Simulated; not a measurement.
Program: an electronic-structure code.

Input file:

```yaml
accuracy: low
crystal:
  lattice:
    - [-4.152, -4.152, 0.0]
    - [4.152, -4.152, 0.0]
    - [0.0, 0.0, 5.318]
  atoms:
    - { symbol: Si, position: [0.52816264, 0.46012365, 0.00707824] }
    - { symbol: Si, position: [0.03531776, 0.49991325, 0.25030754] }
    - { symbol: O, position: [0.2147244, 0.49524493, 0.02467291] }
    - { symbol: O, position: [0.01281133, 0.19611937, 0.23596681] }
    - { symbol: O, position: [0.82106628, 0.46246926, -0.02085969] }
    - { symbol: O, position: [-0.00920215, 0.80222439, 0.23435275] }
    - { symbol: Si, position: [0.5306497, 0.46026702, 0.4987881] }
    - { symbol: Si, position: [0.02317363, 0.52675805, 0.74553882] }
    - { symbol: O, position: [0.22818044, 0.48959209, 0.47441523] }
    - { symbol: O, position: [0.02873918, 0.19881125, 0.73226629] }
    - { symbol: O, position: [0.83544535, 0.48711229, 0.49788055] }
    - { symbol: O, position: [-0.12706682, 0.8499431, 0.74921822] }
    - { symbol: Si, position: [-0.01222119, 0.01494411, -0.00121172] }
    - { symbol: Si, position: [0.4953404, -0.02415555, 0.23956911] }
    - { symbol: O, position: [0.69977293, 0.03880678, 0.02427921] }
    - { symbol: O, position: [0.52303955, 0.66934599, 0.23917414] }
    - { symbol: O, position: [0.28523193, -0.01877964, 0.00850422] }
    - { symbol: O, position: [0.48841842, 0.28056618, 0.24587037] }
    - { symbol: Si, position: [-0.00536395, 0.01482444, 0.48604509] }
    - { symbol: Si, position: [0.6367214, 0.00900429, 0.73435557] }
    - { symbol: O, position: [0.70568269, 0.03151628, 0.43536582] }
    - { symbol: O, position: [0.52991768, 0.62513286, 0.75254419] }
    - { symbol: O, position: [0.29314729, -0.00326288, 0.49448413] }
    - { symbol: O, position: [0.54088176, 0.28061291, 0.74039013] }
    - { symbol: Si, position: [0.34442203, 0.82501233, 0.72992807] }
basis:
  ecutwfc: 420.0
kpoints:
  mp_grid: { grid: [2, 2, 2] }
hamiltonian:
  xc: pbe
  pseudopotentials: { kind: paw, paw: { folder: soft_1 } }
scf:
  occupations: { method: fermi_dirac, width: 0.02 }
  lower_state_search: "off"
  max_iter: 55
md:
  timestep: 1
  n_steps: 25
  ensemble: nvt_langevin
  temperature: 1260.0
  initial_velocities: maxwell_boltzmann
  seed: 483994
  pressure: 1.0
```

Command:

```bash
$ dft run input.yaml --threads 1 --pin off --max-ram 3072MiB --backend cpu --events-out ev --progress --plain --runs-dir out
```

Q: Does this input run?

A: The program refused the input.

```
Error: invalid value for `md.pressure`: only applies to ensemble: npt_langevin — drop it or switch ensemble
```

The PBE dynamics run behind this (25 atoms in its input) lasted 0.03 s of wall time on one thread of Arm Neoverse V1. The host was shared, and the program was a development build.
